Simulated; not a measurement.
# ZrO2: the cell at several levels of theory, part 2 of 3

Plane waves. The steps go on from the part before.

## 3. Relaxation with r2SCAN

Start: the result of step 2.

input.yaml

```yaml
crystal:
  lattice:
    - [5.3237960104, 0.0, 0.0]
    - [0.0, 5.0981295336, 0.0]
    - [0.0, 0.0, 5.1279033412]
  atoms:
    - { symbol: Zr, position: [0.0306054228, 0.7342344692, 0.7498984643] }
    - { symbol: Zr, position: [0.5306054228, 0.2657655308, 0.7498984643] }
    - { symbol: Zr, position: [0.9693945772, 0.2657655308, 0.2498984643] }
    - { symbol: Zr, position: [0.4693945772, 0.7342344692, 0.2498984643] }
    - { symbol: O, position: [0.226003723, 0.4653952805, 0.501491123] }
    - { symbol: O, position: [0.3644663818, 0.9349518125, 0.6046114026] }
    - { symbol: O, position: [0.8644663818, 0.0650481875, 0.6046114026] }
    - { symbol: O, position: [0.726003723, 0.5346047195, 0.501491123] }
    - { symbol: O, position: [0.1355336182, 0.9349518125, 0.1046114026] }
    - { symbol: O, position: [0.773996277, 0.5346047195, 0.001491123] }
    - { symbol: O, position: [0.6355336182, 0.0650481875, 0.1046114026] }
    - { symbol: O, position: [0.273996277, 0.4653952805, 0.001491123] }
kpoints:
  mp_grid: { grid: [4, 4, 4] }
hamiltonian:
  xc: r2scan
scf:
  occupations: { method: fermi_dirac, width: 0.02 }
relax:
  f_tol: 0.005
  cell: {}
```

Log:

```text
Engine: dft, x86_64-unknown-linux-gnu
Pseudopotentials: kind: paw
Pseudopotential: Zr, paw, valence charge 12, recommended cutoff 500 eV (meta_gga), Zr.paw
Pseudopotential: O, paw, valence charge 6, recommended cutoff 500 eV (meta_gga), O.paw
Functional definition: r2SCAN
  parameter k0 = 0.174
  parameter k1 = 0.065
  parameter a1 = 4.9479
  exchange = r2scan_x(k0 = k0, k1 = k1, a1 = a1)
  correlation = r2scan_c
Crystal: 12 atoms, lattice volume = 139.178 Å³
Basis set: ecut = 500 eV, 3555 PW (Γ), exchange–correlation on 160×160×160 points (64 copies of the dense FFT grid, shifted against one another)
Bands: 60, of which v1, the nominal top of the filled ones, is band 48 counted from 1 (47 counted from 0)
Symmetry: 4 space group operations
Space group: Pca21 (ITA 29), of the structure as read, at distance tolerance 5.2e-5 Å
k-points: 27 of 64 (time reversal used)
Non-local potential: Zr, projectors of the file, l = 0: 3, l = 1: 2, l = 2: 2, l = 3: 2
Non-local potential: O, projectors of the file, l = 0: 2, l = 1: 2, l = 2: 1
PAW form: soft (Blöchl's): semilocal exchange-correlation on the pseudo side does not see the compensation charge
PAW frozen core: Zr, regenerated for the run's functional (the file was generated under x = pbe(κ = 0.804, μ = 0.2195149727645171), c = pbe(β = 0.06672455060314922))
PAW frozen core: O, regenerated for the run's functional (the file was generated under x = pbe(κ = 0.804, μ = 0.2195149727645171), c = pbe(β = 0.06672455060314922))
PAW one-centre angular grid: Zr, 590 points (default); XC on 160 Gauss nodes
PAW one-centre angular grid: O, 302 points (default); XC on 160 Gauss nodes
Initial density: superposition of atomic densities (neutral atoms: chi_scale 0, normalization atom), corrected by the library's trained network
Initial wavefunctions: pseudopotential atomic-orbital guess
Functional: x = r2scan, c = r2scan; τ floored in thin density (d = 2e-4 eV/Å³)
SCF iter   1: F=—  HF=-21352.482967 eV  |F-HF|=—  |Δ(HF+E_count)|=         —  Δρ=1.52e-2  dr2=3.99e-1  dr2_τ=7.19e-1  ethr=1.77e-3  ⟨swp⟩=6.6  Hψ=5637  notcnv=0
preconditioner: auto → Resta (q_TF=auto, 2.565 Å⁻¹)  ε∞=3.8  [insulator: Δε(μ)=4.744 eV  Ē_g=17.663 eV  σ=0.020 eV  W_gap=1.00  n_scr=32 (ndim 8)  ℏωp=29.5 eV  f_vac=0.006  D(μ)=0.00/eV (n_scr^D=0)  ε∞_Penn≈3.8]
SCF iter   2: F=—  HF=-21352.682826 eV  |F-HF|=—  |Δ(HF+E_count)|=   2.00e-1  Δρ=6.87e-3  dr2=2.82e-2  dr2_τ=1.53e-2  ethr=4.15e-4  ⟨swp⟩=2.3  Hψ=2911  notcnv=0  defer=108
SCF iter   3: F=—  HF=-21352.681934 eV  |F-HF|=—  |Δ(HF+E_count)|=   8.92e-4  Δρ=2.93e-3  dr2=6.55e-3  dr2_τ=8.40e-4  ethr=2.94e-5  ⟨swp⟩=3.0  Hψ=3025  notcnv=0  defer=54
automatic band count: iteration 3 solves 58 bands in place of 60: the levels show a gap, and the empty bands left out lie too high to hold charge; the band table lists the bands solved (type scf.n_extra_bands for more)
SCF iter   4: F=—  HF=-21352.682006 eV  |F-HF|=—  |Δ(HF+E_count)|=   7.17e-5  Δρ=6.07e-4  dr2=3.11e-4  dr2_τ=6.61e-5  ethr=6.82e-6  ⟨swp⟩=2.1  Hψ=2751  notcnv=0  defer=54
SCF iter   5: F=—  HF=-21352.681821 eV  |F-HF|=—  |Δ(HF+E_count)|=   1.85e-4  Δρ=2.20e-4  dr2=5.68e-5  dr2_τ=1.07e-5  ethr=3.24e-7  ⟨swp⟩=2.0  Hψ=2376  notcnv=0  defer=54
SCF iter   6: F=—  HF=-21352.681820 eV  |F-HF|=—  |Δ(HF+E_count)|=   8.91e-7  Δρ=5.45e-5  dr2=3.52e-6  dr2_τ=3.56e-7  ethr=5.92e-8  ⟨swp⟩=2.0  Hψ=2213  notcnv=0  defer=54
SCF iter   7: F=—  HF=-21352.681821 eV  |F-HF|=—  |Δ(HF+E_count)|=   1.59e-6  Δρ=1.69e-5  dr2=4.10e-7  dr2_τ=2.86e-8  ethr=3.66e-9  ⟨swp⟩=2.4  Hψ=2650  notcnv=0  defer=54
SCF iter   8: F=-21352.681821 eV  HF=-21352.681821 eV  |F-HF|=2.58e-10  |Δ(HF+E_count)|=   3.91e-8  Δρ=1.92e-6  dr2=4.75e-9  dr2_τ=4.56e-10  ethr=1.04e-10  ⟨swp⟩=4.4  Hψ=5098  notcnv=0
SCF 1 converged in 8 iterations: F = -21352.681821 eV  dr2 = 4.75e-9
relax step   1: F+E_penalty+E_count = -21352.68182117 eV  Δ(F+E_penalty+E_count) = +0.000e0 eV  max|allowed force component| = 3.450e-2 eV/Å  Δτ_max = 0.0000 Å  P = -3.736 GPa  Ω = 139.178 Å³  (8 SCF iters, dr2 threshold 1.00e-7 eV, accepted)
Crystal: 12 atoms, lattice volume = 136.318 Å³
Basis set: ecut = 500 eV, 3479 PW (Γ), exchange–correlation on 160×160×160 points (64 copies of the dense FFT grid, shifted against one another)
Initial density: handed on by an earlier stage of this run
Initial wavefunctions: those handed on with the density
iter 1 solved again at ethr=9.37e-6 eV; its pass at ethr=3.10e-3 eV (dr2=9.00e-3 eV) is discarded
SCF iter   1: F=—  HF=-21352.674328 eV  |F-HF|=—  |Δ(HF+E_count)|=         —  Δρ=2.83e-3  dr2=9.25e-3  dr2_τ=4.84e-2  ethr=9.37e-6  ⟨swp⟩=1.1  Hψ=7525  notcnv=0
automatic band count: iteration 1 solves 58 bands in place of 60: the levels show a gap, and the empty bands left out lie too high to hold charge; the band table lists the bands solved (type scf.n_extra_bands for more)
preconditioner: auto → Resta (q_TF=auto, 2.573 Å⁻¹)  ε∞=3.9  [insulator: Δε(μ)=4.446 eV  Ē_g=17.372 eV  σ=0.020 eV  W_gap=1.00  n_scr=32 (ndim 8)  ℏωp=29.8 eV  f_vac=0.002  D(μ)=0.00/eV (n_scr^D=0)  ε∞_Penn≈3.9]
SCF iter   2: F=—  HF=-21352.708807 eV  |F-HF|=—  |Δ(HF+E_count)|=   3.45e-2  Δρ=1.11e-3  dr2=1.78e-3  dr2_τ=1.74e-4  ethr=9.37e-6  ⟨swp⟩=2.0  Hψ=3125  notcnv=0
SCF iter   3: F=—  HF=-21352.708707 eV  |F-HF|=—  |Δ(HF+E_count)|=   1.00e-4  Δρ=3.97e-4  dr2=2.41e-4  dr2_τ=2.20e-5  ethr=1.85e-6  ⟨swp⟩=2.7  Hψ=2841  notcnv=0
SCF iter   4: F=—  HF=-21352.708454 eV  |F-HF|=—  |Δ(HF+E_count)|=   2.53e-4  Δρ=7.64e-5  dr2=7.49e-6  dr2_τ=6.82e-7  ethr=2.51e-7  ⟨swp⟩=2.1  Hψ=2305  notcnv=0
SCF iter   5: F=-21352.708456 eV  HF=-21352.708456 eV  |F-HF|=3.44e-7  |Δ(HF+E_count)|=   2.47e-6  Δρ=2.57e-5  dr2=7.00e-7  dr2_τ=8.97e-8  ethr=1.25e-9  ⟨swp⟩=4.7  Hψ=5611  notcnv=0
SCF 2 converged in 5 iterations: F = -21352.708456 eV  dr2 = 7.00e-7
relax step   2: F+E_penalty+E_count = -21352.70845580 eV  Δ(F+E_penalty+E_count) = -2.663e-2 eV  max|allowed force component| = 3.975e-2 eV/Å  Δτ_max = 0.0050 Å  P = +1.161 GPa  Ω = 136.318 Å³  energy of the carried Pulay correction = +2.233e-3 eV  (5 SCF iters, dr2 threshold 1.20e-6 eV, accepted)
Crystal: 12 atoms, lattice volume = 136.924 Å³
Basis set: ecut = 500 eV, 3495 PW (Γ), exchange–correlation on 160×160×160 points (64 copies of the dense FFT grid, shifted against one another)
iter 1 solved again at ethr=5.93e-7 eV; its pass at ethr=3.10e-3 eV (dr2=5.70e-4 eV) is discarded
SCF iter   1: F=—  HF=-21352.708758 eV  |F-HF|=—  |Δ(HF+E_count)|=         —  Δρ=6.92e-4  dr2=5.24e-4  dr2_τ=4.01e-3  ethr=5.93e-7  ⟨swp⟩=2.0  Hψ=7553  notcnv=0
automatic band count: iteration 1 solves 58 bands in place of 60: the levels show a gap, and the empty bands left out lie too high to hold charge; the band table lists the bands solved (type scf.n_extra_bands for more)
preconditioner: auto → Resta (q_TF=auto, 2.572 Å⁻¹)  ε∞=4.0  [insulator: Δε(μ)=4.424 eV  Ē_g=17.322 eV  σ=0.020 eV  W_gap=1.00  n_scr=32 (ndim 8)  ℏωp=29.8 eV  f_vac=0.005  D(μ)=0.00/eV (n_scr^D=0)  ε∞_Penn≈4.0]
SCF iter   2: F=—  HF=-21352.710519 eV  |F-HF|=—  |Δ(HF+E_count)|=   1.76e-3  Δρ=2.90e-4  dr2=1.14e-4  dr2_τ=1.01e-5  ethr=5.46e-7  ⟨swp⟩=2.6  Hψ=2805  notcnv=0
SCF iter   3: F=—  HF=-21352.710503 eV  |F-HF|=—  |Δ(HF+E_count)|=   1.66e-5  Δρ=9.62e-5  dr2=1.34e-5  dr2_τ=1.61e-6  ethr=1.19e-7  ⟨swp⟩=2.8  Hψ=2843  notcnv=0
SCF iter   4: F=-21352.710503 eV  HF=-21352.710503 eV  |F-HF|=3.08e-8  |Δ(HF+E_count)|=   1.81e-7  Δρ=2.57e-5  dr2=7.67e-7  dr2_τ=8.92e-8  ethr=1.25e-9  ⟨swp⟩=3.0  Hψ=6346  notcnv=0
SCF 3 converged in 4 iterations: F = -21352.710503 eV  dr2 = 7.67e-7
relax step   3: F+E_penalty+E_count = -21352.71050290 eV  Δ(F+E_penalty+E_count) = -2.047e-3 eV  max|allowed force component| = 2.793e-2 eV/Å  Δτ_max = 0.0026 Å  P = +0.022 GPa  Ω = 136.924 Å³  energy of the carried Pulay correction = +1.756e-3 eV  (4 SCF iters, dr2 threshold 1.20e-6 eV, accepted)
[... 13 lines left out ...]
relax step   4: F+E_penalty+E_count = -21352.71179222 eV  Δ(F+E_penalty+E_count) = -1.289e-3 eV  max|allowed force component| = 1.929e-2 eV/Å  Δτ_max = 0.0201 Å  P = -0.023 GPa  Ω = 136.684 Å³  energy of the carried Pulay correction = +1.945e-3 eV  (7 SCF iters, dr2 threshold 4.88e-8 eV, accepted)
[... 11 lines left out ...]
relax step   5: F+E_penalty+E_count = -21352.71193446 eV  Δ(F+E_penalty+E_count) = -1.422e-4 eV  max|allowed force component| = 2.448e-2 eV/Å  Δτ_max = 0.0047 Å  P = +0.004 GPa  Ω = 136.713 Å³  energy of the carried Pulay correction = +1.922e-3 eV  (6 SCF iters, dr2 threshold 2.32e-8 eV, accepted)
[... 11 lines left out ...]
relax step   6: F+E_penalty+E_count = -21352.71198528 eV  Δ(F+E_penalty+E_count) = -5.083e-5 eV  max|allowed force component| = 1.650e-3 eV/Å  Δτ_max = 0.0018 Å  P = -0.001 GPa  Ω = 136.717 Å³  energy of the carried Pulay correction = +1.919e-3 eV  (6 SCF iters, dr2 threshold 3.75e-8 eV, accepted)
Initial wavefunctions: pseudopotential atomic-orbital guess (no wavefunctions were taken with the density)
iter 1 solved again at ethr=3.06e-8 eV; its pass at ethr=3.10e-3 eV (dr2=2.94e-5 eV) is discarded
SCF iter   1: F=—  HF=-21352.710018 eV  |F-HF|=—  |Δ(HF+E_count)|=         —  Δρ=6.99e-5  dr2=6.57e-7  dr2_τ=4.40e-6  ethr=3.06e-8  ⟨swp⟩=4.0  Hψ=10808  notcnv=0
preconditioner: auto → Resta (q_TF=auto, 2.572 Å⁻¹)  ε∞=3.9  [insulator: Δε(μ)=4.404 eV  Ē_g=17.579 eV  σ=0.020 eV  W_gap=1.00  n_scr=32 (ndim 8)  ℏωp=29.8 eV  f_vac=0.003  D(μ)=0.00/eV (n_scr^D=0)  ε∞_Penn≈3.9]
SCF iter   2: F=—  HF=-21352.710015 eV  |F-HF|=—  |Δ(HF+E_count)|=   3.45e-6  Δρ=3.63e-5  dr2=1.99e-7  dr2_τ=2.40e-7  ethr=6.85e-10  ⟨swp⟩=2.6  Hψ=2871  notcnv=0
SCF iter   3: F=—  HF=-21352.710015 eV  |F-HF|=—  |Δ(HF+E_count)|=   3.12e-7  Δρ=9.12e-6  dr2=7.73e-8  dr2_τ=1.88e-8  ethr=2.08e-10  ⟨swp⟩=2.1  Hψ=2599  notcnv=0
SCF iter   4: F=—  HF=-21352.710015 eV  |F-HF|=—  |Δ(HF+E_count)|=   1.61e-8  Δρ=1.55e-6  dr2=2.47e-9  dr2_τ=3.83e-10  ethr=8.05e-11  ⟨swp⟩=2.0  Hψ=2354  notcnv=0
SCF iter   5: F=-21352.710015 eV  HF=-21352.710015 eV  |F-HF|=6.18e-11  |Δ(HF+E_count)|=  5.09e-10  Δρ=3.09e-7  dr2=8.85e-11  dr2_τ=2.16e-11  ethr=1.00e-12  ⟨swp⟩=3.9  Hψ=7142  notcnv=0
SCF 7 converged in 5 iterations: F = -21352.710015 eV  dr2 = 8.85e-11
relax step   7: F+E_penalty+E_count = -21352.71001533 eV  Δ(F+E_penalty+E_count) = +1.970e-3 eV  max|allowed force component| = 1.686e-3 eV/Å  Δτ_max = 0.0000 Å  P = +0.008 GPa  Ω = 136.717 Å³  stress off target by 1.24e-2 GPa  SCF on the basis re-selected at this cell (its energy is not comparable with the rows above)  (5 SCF iters)
basis re-selected at this cell: Δ(F+E_penalty+E_count) = +1.970e-3 eV, ΔP = +0.009 GPa vs the last step (what re-selecting the basis moved, of the pressure what is left beyond the Pulay correction that the steps carried, after the strain that the cell walked since its last selection, with what the two solves' SCF thresholds leave and, on support functions, any second-order correction that the steps lacked; it is no measure of the basis error at this ecutwfc). This SCF's stress stands 1.24e-2 GPa from its target on what of the cell is left free (relax.cell.stress_tol is 5.00e-2 GPa) and its largest allowed force component is 1.69e-3 eV/Å (relax.f_tol is 5.00e-3 eV/Å): within both
SCF converged after 5 iterations
Free energy (F): -21352.710015 eV
Harris-Foulkes:  -21352.710015 eV  (|F-HF|=6.18e-11)
Internal energy: -21352.710015 eV  (E = F + TS)
E sigma→0 (E₀):  -21352.710015 eV
Fermi energy:    12.957708 eV
--- Per-component energies (eV) ---
  E_band       = -390.247644
  E_kinetic    = 2755.303427
  E_local      = -4758.367053  (includes V_loc(G=0)·N_el)
  E_nonlocal   = 678.295760
  E_hartree    = 1573.231869
  E_xc         = -1221.457586
  E_vxc        = -1704.402823  (∫ρ·V_xc dr)
  E_paw        = -13158.337281  (= ΣΔE_a)
  E_vpaw       = -611.302488  (= ΣTr[D̂ρ^β])
  E_aug_tail   = 0.008110  (compensation charges beyond the density's cutoff)
  E_vtau       = 103.753374  (kinetic-family band-sum trace: ∫τ·v_τ [+ j·A + Jᵃ·Aᵃ] dr)
  E_ewald      = -7220.472769
  E_core_change = -0.914494  (= ΣΔE_core)
  E_smearing   = -0.000000  (= −TS)
  E_closure    = -0.000000  (closes the sum)
  Σ components = -21352.710015   (vs F -21352.710015, Δ=0.00e0)
--- Forces (eV/Å), atoms counted from 1 ---
  atom   1  Zr     0.00060198     0.00168569    -0.00060903
  atom   2  Zr     0.00060198    -0.00168569    -0.00060903
  atom   3  Zr    -0.00060198    -0.00168569    -0.00060903
  atom   4  Zr    -0.00060198     0.00168569    -0.00060903
  atom   5  O      0.00044816     0.00009697     0.00030881
  atom   6  O      0.00002244     0.00108302     0.00029028
  atom   7  O      0.00002244    -0.00108302     0.00029028
  atom   8  O      0.00044816    -0.00009697     0.00030881
  atom   9  O     -0.00002244     0.00108302     0.00029028
  atom  10  O     -0.00044816    -0.00009697     0.00030881
  atom  11  O     -0.00002244    -0.00108302     0.00029028
  atom  12  O     -0.00044816     0.00009697     0.00030881
  max |Σ_I F_I| component: 3.98e-5 eV/Å
--- Stress (GPa, compression-positive) ---
        0.007847       0.000000       0.000000
        0.000000       0.003517       0.000000
        0.000000       0.000000       0.012362
  P = ⅓ Tr σ = 0.0079 GPa (0.079 kbar)
--- Band table (eV; the first three rows and the last of 27) ---
  k-point 0: bands = ["-38.3355", "-38.2745", "-38.2725", "-38.2693", "-16.2512", "-16.2492", "-16.2213", "-15.8080", "-15.7162", "-15.6797", "-15.6759", "-15.6405", "-15.6223", "-15.5016", "-15.4804", "-15.4735", "-7.9165", "-6.8358", "-6.6943", "-6.6849", "-5.9548", "-5.9134", "-5.8710", "-5.6587", "5.5901", "5.7038", "5.8079", "6.1374", "6.3478", "6.3911", "7.7353", "7.7768", "7.8603", "7.9624", "8.2948", "8.4528", "8.7466", "8.7565", "8.8833", "9.2456", "9.3080", "9.5822", "9.7007", "9.8542", "9.9990", "10.4938", "10.6423", "10.7607", "15.6884", "15.7123", "15.9073", "16.2000", "16.2416", "16.5251", "16.6794", "16.9995", "17.2108", "17.6348", "17.6480", "17.7463"]
  k-point 1: bands = ["-38.3259", "-38.2790", "-38.2742", "-38.2728", "-16.1788", "-16.1708", "-16.1622", "-15.8801", "-15.7577", "-15.6982", "-15.6869", "-15.6544", "-15.5939", "-15.5615", "-15.5271", "-15.5036", "-7.6485", "-6.8055", "-6.7068", "-6.6478", "-6.0892", "-5.9374", "-5.8810", "-5.7745", "5.7065", "5.8521", "6.1419", "6.2811", "6.4940", "6.9072", "7.3643", "7.4009", "7.6885", "7.9916", "7.9955", "8.5305", "8.5825", "8.6065", "8.7992", "9.1468", "9.2980", "9.4509", "9.7147", "9.9093", "10.0160", "10.4321", "10.5614", "10.6286", "15.3978", "15.7262", "15.8049", "16.0918", "16.4499", "16.6457", "16.6823", "16.7177", "17.4960", "17.8022", "17.8303", "17.8335"]
  k-point 2: bands = ["-38.3025", "-38.3025", "-38.2735", "-38.2735", "-16.0381", "-16.0381", "-16.0319", "-16.0319", "-15.8470", "-15.8470", "-15.6700", "-15.6700", "-15.5761", "-15.5761", "-15.5516", "-15.5516", "-7.0340", "-7.0340", "-6.7467", "-6.7467", "-6.0394", "-6.0394", "-5.9060", "-5.9060", "5.9623", "5.9623", "6.7865", "6.7865", "6.8094", "6.8094", "7.1289", "7.1289", "7.4342", "7.4342", "8.3284", "8.3284", "8.3342", "8.3342", "8.8442", "8.8442", "9.1070", "9.1070", "9.8969", "9.8969", "10.3917", "10.3917", "10.5012", "10.5012", "15.3214", "15.3214", "15.8547", "15.8547", "16.7174", "16.7174", "16.7475", "16.7475", "17.7757", "17.7757", "17.9012", "17.9012"]
  k-point 26: bands = ["-38.2878", "-38.2878", "-38.2878", "-38.2878", "-16.2151", "-16.2151", "-16.2151", "-16.2151", "-15.5899", "-15.5899", "-15.5899", "-15.5899", "-15.5364", "-15.5364", "-15.5364", "-15.5364", "-7.0602", "-7.0602", "-7.0602", "-7.0602", "-5.8128", "-5.8128", "-5.8128", "-5.8128", "6.6832", "6.6832", "6.6832", "6.6832", "6.9057", "6.9057", "6.9057", "6.9057", "8.0467", "8.0467", "8.0467", "8.0467", "8.7201", "8.7201", "8.7201", "8.7201", "9.3289", "9.3289", "9.3289", "9.3289", "9.9321", "9.9321", "9.9321", "9.9321", "15.3754", "15.3754", "15.3754", "15.3754", "16.3668", "16.3668", "16.3668", "16.3668", "17.3803", "17.3803", "17.3803", "17.3803"]
--- Relaxed structure (6 steps of the walk, 6 accepted, 1 SCFs on fresh bases) ---
  F+E_penalty+E_count = -21352.71001533 eV   max|allowed force component| = 1.686e-3 eV/Å   (the final SCF, on the basis selected at the relaxed cell)
  cell:  # Å, volume = 136.7167 Å³
    - [5.286639695400382, 0.0, 0.0]
    - [0.0, 5.07269306886511, 0.0]
    - [0.0, 0.0, 5.09803910216875]
  atoms:
    - { symbol: Zr, position: [0.030564307986601726, 0.7335284629739995, 0.7487940004480959] }
    - { symbol: Zr, position: [0.5305643079866017, 0.2664715370260005, 0.7487940004480959] }
    - { symbol: Zr, position: [0.9694356920133983, 0.2664715370260005, 0.24879400044809596] }
    - { symbol: Zr, position: [0.4694356920133982, 0.7335284629739995, 0.24879400044809596] }
    - { symbol: O, position: [0.22943028607239568, 0.46363028410900525, 0.5000218918656465] }
    - { symbol: O, position: [0.36588874765587, 0.9322155782256188, 0.6071850975862575] }
    - { symbol: O, position: [0.8658887476558699, 0.06778442177438113, 0.6071850975862575] }
    - { symbol: O, position: [0.7294302860723957, 0.5363697158909947, 0.5000218918656465] }
    - { symbol: O, position: [0.13411125234413004, 0.9322155782256188, 0.10718509758625759] }
    - { symbol: O, position: [0.7705697139276041, 0.5363697158909947, 2.1891865646483166e-5] }
    - { symbol: O, position: [0.6341112523441299, 0.06778442177438113, 0.10718509758625759] }
    - { symbol: O, position: [0.27056971392760426, 0.46363028410900525, 2.1891865646483166e-5] }
```

It took 19 s on 1 × NVIDIA H100 80GB HBM3 with 2 threads of AMD EPYC 7R13 (Zen 3), shared host; peak host memory 1.2 GiB.

Ionic steps:

```tsv
step	energy change (meV/atom)	largest force (eV/Å)	pressure (GPa)	volume (Å³/atom)
1	0.0	0.0345	-3.74	11.598
2	-2.2	0.0398	1.16	11.360
3	-2.4	0.0279	0.02	11.410
4	-2.5	0.0193	-0.02	11.390
5	-2.5	0.0245	0.00	11.393
6	-2.5	0.0016	0.00	11.393
7	-2.3	0.0017	0.01	11.393
```

Step 7 solves the same cell on a plane-wave basis chosen anew, so the energy can jump there without a move.

The table lists every geometry solved, with passes on a fresh basis, whose energies don't compare exactly with the rows above.

```
                       before   after   change
                a (Å)   5.324   5.287  -0.70 %
                b (Å)   5.098   5.073  -0.50 %
                c (Å)   5.128   5.098  -0.58 %
     volume (Å³/atom)  11.598  11.393  -1.77 %
shortest distance (Å)   2.045   2.038  -0.33 %
          space group  Pca2_1  Pca2_1     same
```

[end of part 2 of 3]
